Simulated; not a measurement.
# HfI₃Cl: one molecule under many settings

How do the results and run time of HfI₃Cl respond when the settings are drawn wide?

Computed with an electronic-structure code, Gaussian basis. Level: the settings change from run to run.

**1. The relaxed structure**

An earlier PBE0-D4 in a triple-zeta def2 set relaxation fixed the geometry. Hf, I take a core potential in def2 sets; no spin-orbit term is included.

SMILES `[Cl][Hf]([I])([I])[I]`, 5 atoms, charge 0, spin multiplicity 1.

Atoms are counted from 1 here; the program's logs count them from 0.

Bond lengths: Cl1–Hf2 2.310 Å, Hf2–I3 2.679 Å, Hf2–I4 2.679 Å, Hf2–I5 2.679 Å. Angles: Cl1–Hf2–I3 109.4°, Cl1–Hf2–I4 109.4°, Cl1–Hf2–I5 109.4°, I3–Hf2–I4 109.6°, I3–Hf2–I5 109.6°, I4–Hf2–I5 109.6°.

As a file:

| atom | x (Å) | y (Å) | z (Å) |
| --- | --- | --- | --- |
| Cl1 | -0.4959 | -0.5779 | 2.2488 |
| Hf2 | -0.0051 | -0.0315 | 0.0589 |
| I3 | 2.2734 | -1.2394 | -0.6685 |
| I4 | -2.0019 | -0.8494 | -1.5294 |
| I5 | 0.2796 | 2.6244 | -0.1513 |

**2. PBE0/def2-mTZVPP**

Set apart from the defaults: multiplicity 3, restricted open-shell orbitals, D4 dispersion, the search for lower states set to full.

The input, in.yaml:

```yaml
crystal:
  periodic: [false, false, false]
  atoms:
    - {symbol: Cl, position_ang: [-0.495917, -0.577888, 2.248780]}
    - {symbol: Hf, position_ang: [-0.005073, -0.031513, 0.058933]}
    - {symbol: I, position_ang: [2.273351, -1.239369, -0.668452]}
    - {symbol: I, position_ang: [-2.001934, -0.849356, -1.529437]}
    - {symbol: I, position_ang: [0.279574, 2.624427, -0.151322]}
basis:
  gaussian: {orbitals: def2-mTZVPP}
magnetization: {spin_polarized: false, initial_magnetization: 2}
hamiltonian: {xc: {name: PBE0}, dispersion: d4}
scf: {lower_state_search: full}
```

Launch:

```console
dft run in.yaml --threads 4 --pin off --events-out ev --progress --plain --max-ram 11315MiB
```

The log of the run, cut to the lines that bear on the results:

```text
Functional definition: PBE0
  name "PBE0"
  cite "Adamo & Barone, J. Chem. Phys. 110, 6158 (1999) doi:10.1063/1.478522"
  cite "Perdew, Burke & Ernzerhof, Phys. Rev. Lett. 77, 3865 (1996) doi:10.1103/PhysRevLett.77.3865"
  parent pbe
[...]
1646 factors; integrals over basis functions are off by at most 1.4e-4 eV
[...]
mean field -38125.67520238 eV, -1401.0927211765 hartree, gradient 4.1e-6 eV, S^2 2.000000; 19 other end points of the search recorded, 0 dependent functions left out
reference -38125.67523208 eV, -1401.0927222683 hartree; 53, 51 occupied and 118, 120 virtual orbitals, 1646 factors
Total energy: -38125.93847776 eV, -1401.1023963684 hartree
```

Wall time 5.7 min (4 threads of Arm Neoverse V2, shared host); peak memory 1.2 GiB.

**3. SVWN5/def2-SVP**

Set apart from the defaults: atoms shaken by 0.03 Å.

The input, in.yaml:

```yaml
crystal:
  periodic: [false, false, false]
  atoms:
    - {symbol: Cl, position_ang: [-0.502631, -0.520379, 2.252596]}
    - {symbol: Hf, position_ang: [0.023816, -0.017120, 0.079774]}
    - {symbol: I, position_ang: [2.271319, -1.248153, -0.655386]}
    - {symbol: I, position_ang: [-2.022534, -0.870260, -1.492427]}
    - {symbol: I, position_ang: [0.284032, 2.641930, -0.127465]}
basis:
  gaussian: {orbitals: def2-SVP}
hamiltonian: {xc: {name: SVWN5}}
```

Same command.

The log of the run:

```text
Functional definition: SVWN5
  name "SVWN5"
  cite "Dirac, Proc. Camb. Phil. Soc. 26, 376 (1930) doi:10.1017/S0305004100016108"
  cite "Slater, Phys. Rev. 81, 385 (1951) doi:10.1103/PhysRev.81.385"
  cite "Vosko, Wilk & Nusair, Can. J. Phys. 58, 1200 (1980) doi:10.1139/p80-159"
  exchange = slater_x
  correlation = vwn5_c
1457 factors; their error is unknown
mean field evaluation 1: about -38058.7451 eV, gradient 1.4e1 eV
mean field evaluation 2: about -38058.0650 eV, gradient 2.0e1 eV
mean field evaluation 4: about -38059.3191 eV, gradient 1.4e0 eV
mean field evaluation 8: about -38059.2685 eV, gradient 2.0e-1 eV
mean field evaluation 16: about -38059.2686 eV, gradient 1.9e-5 eV
mean field -38059.26861475 eV, -1398.6523240931 hartree, gradient 1.9e-5 eV, S^2 0.000000; 0 other end points of the search recorded, 0 dependent functions left out
reference -38059.26866519 eV, -1398.6523259469 hartree; 52, 52 occupied and 76, 76 virtual orbitals, 1457 factors
Total energy: -38059.26866519 eV, -1398.6523259469 hartree
```

It took 0.95 s on 4 threads of Arm Neoverse V2, shared host.

**4. PBE0/def2-TZVPP**

This run has multiplicity 3, D3(BJ) dispersion, the search for lower states set to full.

The input, in.yaml:

```yaml
crystal:
  periodic: [false, false, false]
  atoms:
    - {symbol: Cl, position_ang: [-0.495917, -0.577888, 2.248780]}
    - {symbol: Hf, position_ang: [-0.005073, -0.031513, 0.058933]}
    - {symbol: I, position_ang: [2.273351, -1.239369, -0.668452]}
    - {symbol: I, position_ang: [-2.001934, -0.849356, -1.529437]}
    - {symbol: I, position_ang: [0.279574, 2.624427, -0.151322]}
basis:
  gaussian: {orbitals: def2-TZVPP}
magnetization: {spin_polarized: true, initial_magnetization: 2}
hamiltonian: {xc: {name: PBE0}, dispersion: d3bj}
scf: {lower_state_search: full}
output: {forces: true}
```

The command is unchanged.

The log of the run, cut to the lines that bear on the results:

```text
Functional definition: PBE0
  name "PBE0"
  cite "Adamo & Barone, J. Chem. Phys. 110, 6158 (1999) doi:10.1063/1.478522"
  cite "Perdew, Burke & Ernzerhof, Phys. Rev. Lett. 77, 3865 (1996) doi:10.1103/PhysRevLett.77.3865"
  parent pbe
[...]
1983 factors; their error is unknown
[...]
mean field -38133.88899226 eV, -1401.3945723872 hartree, gradient 2.4e-9 eV, S^2 2.007800; 18 other end points of the search recorded, 0 dependent functions left out
[...]
reference -38133.88902192 eV, -1401.3945734771 hartree; 53, 51 occupied and 195, 197 virtual orbitals, 1983 factors
Total energy: -38134.17637536 eV, -1401.4051335213 hartree
Atom 0 at    -0.495917    -0.577888     2.248780 Å, force     0.012394    -0.187162     0.451257 eV/Å
Atom 1 at    -0.005073    -0.031513     0.058933 Å, force    -0.734198     0.126893     0.895630 eV/Å
Atom 2 at     2.273351    -1.239369    -0.668452 Å, force     1.031463    -0.503262    -0.439056 eV/Å
Atom 3 at    -2.001934    -0.849356    -1.529437 Å, force    -0.529169    -0.288197    -0.680030 eV/Å
Atom 4 at     0.279574     2.624427    -0.151322 Å, force     0.219511     0.851728    -0.227801 eV/Å
Dipole moment:     0.140152     0.018876    -0.279605 e Å
```

Run time: 6.9 min. Hardware: 4 threads of Arm Neoverse V2, shared host; peak memory 2.2 GiB.

Largest force 1.229 eV/Å, dipole 1.51 D, ⟨S²⟩ 2.008.

**5. PBE-QIDH/def2-mTZVPP**

This run has coordinates scaled by 1.05.

The input, in.yaml:

```yaml
crystal:
  periodic: [false, false, false]
  atoms:
    - {symbol: Cl, position_ang: [-0.520713, -0.606782, 2.361219]}
    - {symbol: Hf, position_ang: [-0.005327, -0.033088, 0.061879]}
    - {symbol: I, position_ang: [2.387018, -1.301338, -0.701875]}
    - {symbol: I, position_ang: [-2.102031, -0.891824, -1.605909]}
    - {symbol: I, position_ang: [0.293553, 2.755648, -0.158888]}
basis:
  gaussian: {orbitals: def2-mTZVPP}
hamiltonian: {xc: {name: PBE-QIDH}}
output: {forces: true}
```

Same command.

The log of the run, cut to the lines that bear on the results:

```text
Functional definition: PBE-QIDH
  name "PBE-QIDH"
  cite "Brémond, Sancho-García, Pérez-Jiménez & Adamo, J. Chem. Phys. 141, 031101 (2014) doi:10.1063/1.4890314"
  cite "Perdew, Burke & Ernzerhof, Phys. Rev. Lett. 77, 3865 (1996) doi:10.1103/PhysRevLett.77.3865"
[...]
1646 factors; integrals over basis functions are off by at most 1.7e-4 eV
[...]
mean field -38092.59358310 eV, -1399.8769940915 hartree, gradient 3.0e-6 eV, S^2 0.000000; 0 other end points of the search recorded, 0 dependent functions left out
17 core orbitals not correlated: weight in the atoms' cores, before any rotation towards them, 1.000 or more for the frozen orbitals, at most 0.000 for the correlated occupied ones
reference -38092.59359568 eV, -1399.8769945540 hartree; 35, 35 occupied and 119, 119 virtual orbitals, 1646 factors
second order -26.88472377 eV of doubles, -0.00000000 eV of singles
[...]
Total energy: -38101.55517027 eV, -1400.2063263458 hartree
Atom 0 at    -0.520713    -0.606782     2.361219 Å, force     0.343725     0.382616    -1.533500 eV/Å
Atom 1 at    -0.005327    -0.033088     0.061879 Å, force    -0.081441    -0.090669     0.363377 eV/Å
Atom 2 at     2.387018    -1.301338    -0.701875 Å, force    -1.067952     0.568010     0.336258 eV/Å
Atom 3 at    -2.102031    -0.891824    -1.605909 Å, force     0.938109     0.385022     0.740258 eV/Å
Atom 4 at     0.293553     2.755648    -0.158888 Å, force    -0.132441    -1.244978     0.093607 eV/Å
Dipole moment:     0.027070     0.030130    -0.120762 e Å
```

Run time: 18 s. Hardware: 4 threads of Arm Neoverse V2, shared host; peak memory 0.68 GiB.

Largest force 1.617 eV/Å, dipole 0.61 D.

**6. revPBE/def2-SVPD**

Options: multiplicity 3, the search for lower states set to full.

The input, in.yaml:

```yaml
crystal:
  periodic: [false, false, false]
  atoms:
    - {symbol: Cl, position_ang: [-0.495917, -0.577888, 2.248780]}
    - {symbol: Hf, position_ang: [-0.005073, -0.031513, 0.058933]}
    - {symbol: I, position_ang: [2.273351, -1.239369, -0.668452]}
    - {symbol: I, position_ang: [-2.001934, -0.849356, -1.529437]}
    - {symbol: I, position_ang: [0.279574, 2.624427, -0.151322]}
basis:
  gaussian: {orbitals: def2-SVPD}
magnetization: {spin_polarized: true, initial_magnetization: 2}
hamiltonian: {xc: {name: revPBE}}
scf: {lower_state_search: full}
output: {forces: true}
```

Launched as before.

The log of the run, cut to the lines that bear on the results:

```text
Functional definition: revPBE
  name "revPBE"
  cite "Zhang & Yang, Phys. Rev. Lett. 80, 890 (1998) doi:10.1103/PhysRevLett.80.890"
  cite "Perdew, Burke & Ernzerhof, Phys. Rev. Lett. 77, 3865 (1996) doi:10.1103/PhysRevLett.77.3865"
[...]
1739 factors; their error is unknown
[...]
mean field -38134.49658448 eV, -1401.4169009894 hartree, gradient 1.4e-6 eV, S^2 2.003284; 25 other end points of the search recorded, 0 dependent functions left out
[...]
reference -38134.49667248 eV, -1401.4169042235 hartree; 53, 51 occupied and 114, 116 virtual orbitals, 1739 factors
Total energy: -38134.49667248 eV, -1401.4169042235 hartree
Atom 0 at    -0.495917    -0.577888     2.248780 Å, force    -0.140269    -0.333277     1.072305 eV/Å
Atom 1 at    -0.005073    -0.031513     0.058933 Å, force    -0.526183     0.113132     0.585943 eV/Å
Atom 2 at     2.273351    -1.239369    -0.668452 Å, force     1.312793    -0.662990    -0.502185 eV/Å
Atom 3 at    -2.001934    -0.849356    -1.529437 Å, force    -0.882756    -0.410447    -0.916041 eV/Å
Atom 4 at     0.279574     2.624427    -0.151322 Å, force     0.236415     1.293582    -0.240022 eV/Å
Dipole moment:     0.067766     0.071000    -0.291158 e Å
```

Wall time 2.8 min (4 threads of Arm Neoverse V2, shared host); peak memory 0.67 GiB.

Largest force 1.554 eV/Å, dipole 1.48 D, ⟨S²⟩ 2.003.

**7. wB97/def2-TZVPD**

This run has atoms shaken by 0.08 Å, the search for lower states set to light.

The input, in.yaml:

```yaml
crystal:
  periodic: [false, false, false]
  atoms:
    - {symbol: Cl, position_ang: [-0.394935, -0.676665, 2.266187]}
    - {symbol: Hf, position_ang: [0.041363, -0.053039, 0.136778]}
    - {symbol: I, position_ang: [2.210939, -1.235683, -0.614986]}
    - {symbol: I, position_ang: [-1.992081, -0.859153, -1.547089]}
    - {symbol: I, position_ang: [0.306341, 2.636521, -0.054223]}
basis:
  gaussian: {orbitals: def2-TZVPD}
hamiltonian: {xc: {name: wB97}}
scf: {lower_state_search: light}
```

The command is unchanged.

The log of the run, cut to the lines that bear on the results:

```text
Functional definition: wB97
  name "wB97"
  cite "Chai & Head-Gordon, J. Chem. Phys. 128, 084106 (2008) doi:10.1063/1.2834918"
  cite "Becke, J. Chem. Phys. 107, 8554 (1997) doi:10.1063/1.475007"
[...]
  # The coefficients of nought are those of the uniform gas.
[...]
      + integral(e_c_pw_opposite_spin*poly(b97_u_opposite, 1, cos1, cos2, cos3, cos4))
1889 factors; their error is unknown
671 factors; integrals over basis functions are off by at most 3.8e-5 eV
[...]
mean field -38144.28079093 eV, -1401.7764639446 hartree, gradient 6.1e-5 eV, S^2 0.000000; 0 other end points of the search recorded, 0 dependent functions left out
reference -38144.28077539 eV, -1401.7764633733 hartree; 52, 52 occupied and 214, 214 virtual orbitals, 1889 factors
Total energy: -38144.28077539 eV, -1401.7764633733 hartree
```

Wall time 15 s (4 threads of Arm Neoverse V2, shared host); peak memory 0.95 GiB.

**8. BLYP/def2-SVPD**

Set apart from the defaults: a point charge of -1.00 e beside it, the search for lower states set to off.

The input, in.yaml:

```yaml
crystal:
  periodic: [false, false, false]
  atoms:
    - {symbol: Cl, position_ang: [-0.495917, -0.577888, 2.248780]}
    - {symbol: Hf, position_ang: [-0.005073, -0.031513, 0.058933]}
    - {symbol: I, position_ang: [2.273351, -1.239369, -0.668452]}
    - {symbol: I, position_ang: [-2.001934, -0.849356, -1.529437]}
    - {symbol: I, position_ang: [0.279574, 2.624427, -0.151322]}
basis:
  gaussian: {orbitals: def2-SVPD, point_charges: [{charge: -1.00, position_ang: [5.132, -0.646, -0.396]}]}
hamiltonian: {xc: {name: BLYP}}
scf: {lower_state_search: off}
```

The command is unchanged.

The log of the run, cut to the lines that bear on the results:

```text
Functional definition: BLYP
  name "BLYP"
  cite "Becke, Phys. Rev. A 38, 3098 (1988) doi:10.1103/PhysRevA.38.3098"
  cite "Lee, Yang & Parr, Phys. Rev. B 37, 785 (1988) doi:10.1103/PhysRevB.37.785"
[...]
1739 factors; their error is unknown
[...]
mean field -38131.34186543 eV, -1401.3009672028 hartree, gradient 6.2e-6 eV, S^2 0.000000; 0 other end points of the search recorded, 0 dependent functions left out
reference -38131.34225989 eV, -1401.3009816990 hartree; 52, 52 occupied and 115, 115 virtual orbitals, 1739 factors
Total energy: -38131.34225989 eV, -1401.3009816990 hartree
Checks for a lower state left out: stability, starts, cluster_reference, orbital_swaps, neighbouring_geometries, increment
```

Run time: 1.8 s. Hardware: 4 threads of Arm Neoverse V2, shared host; peak memory 0.28 GiB.

**9. All runs side by side**

| level | charge | multiplicity | geometry | functions | energy (eV) | time |
| --- | --- | --- | --- | --- | --- | --- |
| PBE0/def2-mTZVPP | 0 | 3 | relaxed | 171 | -38125.938 | 5.7 min |
| SVWN5/def2-SVP | 0 | 1 | shaken | 128 | -38059.269 | 0.95 s |
| PBE0/def2-TZVPP | 0 | 3 | relaxed | 248 | -38134.176 | 6.9 min |
| PBE-QIDH/def2-mTZVPP | 0 | 1 | scaled | 171 | -38101.555 | 18 s |
| revPBE/def2-SVPD | 0 | 3 | relaxed | 167 | -38134.497 | 2.8 min |
| wB97/def2-TZVPD | 0 | 1 | shaken | 266 | -38144.281 | 15 s |
| BLYP/def2-SVPD | 0 | 1 | relaxed, point charge | 167 | -38131.342 | 1.8 s |

**10. Results**

| quantity | value |
| --- | --- |
| runs | 7 |
| quickest | SVWN5/def2-SVP, 0.95 s |
| slowest | PBE0/def2-TZVPP, 6.9 min |

**Reading.** The runs differ in state or geometry as well as level, so their energies can't be set against each other. PBE0/def2-TZVPP took 436 times as long as SVWN5/def2-SVP. The jobs differ in tasks and options as well as level.
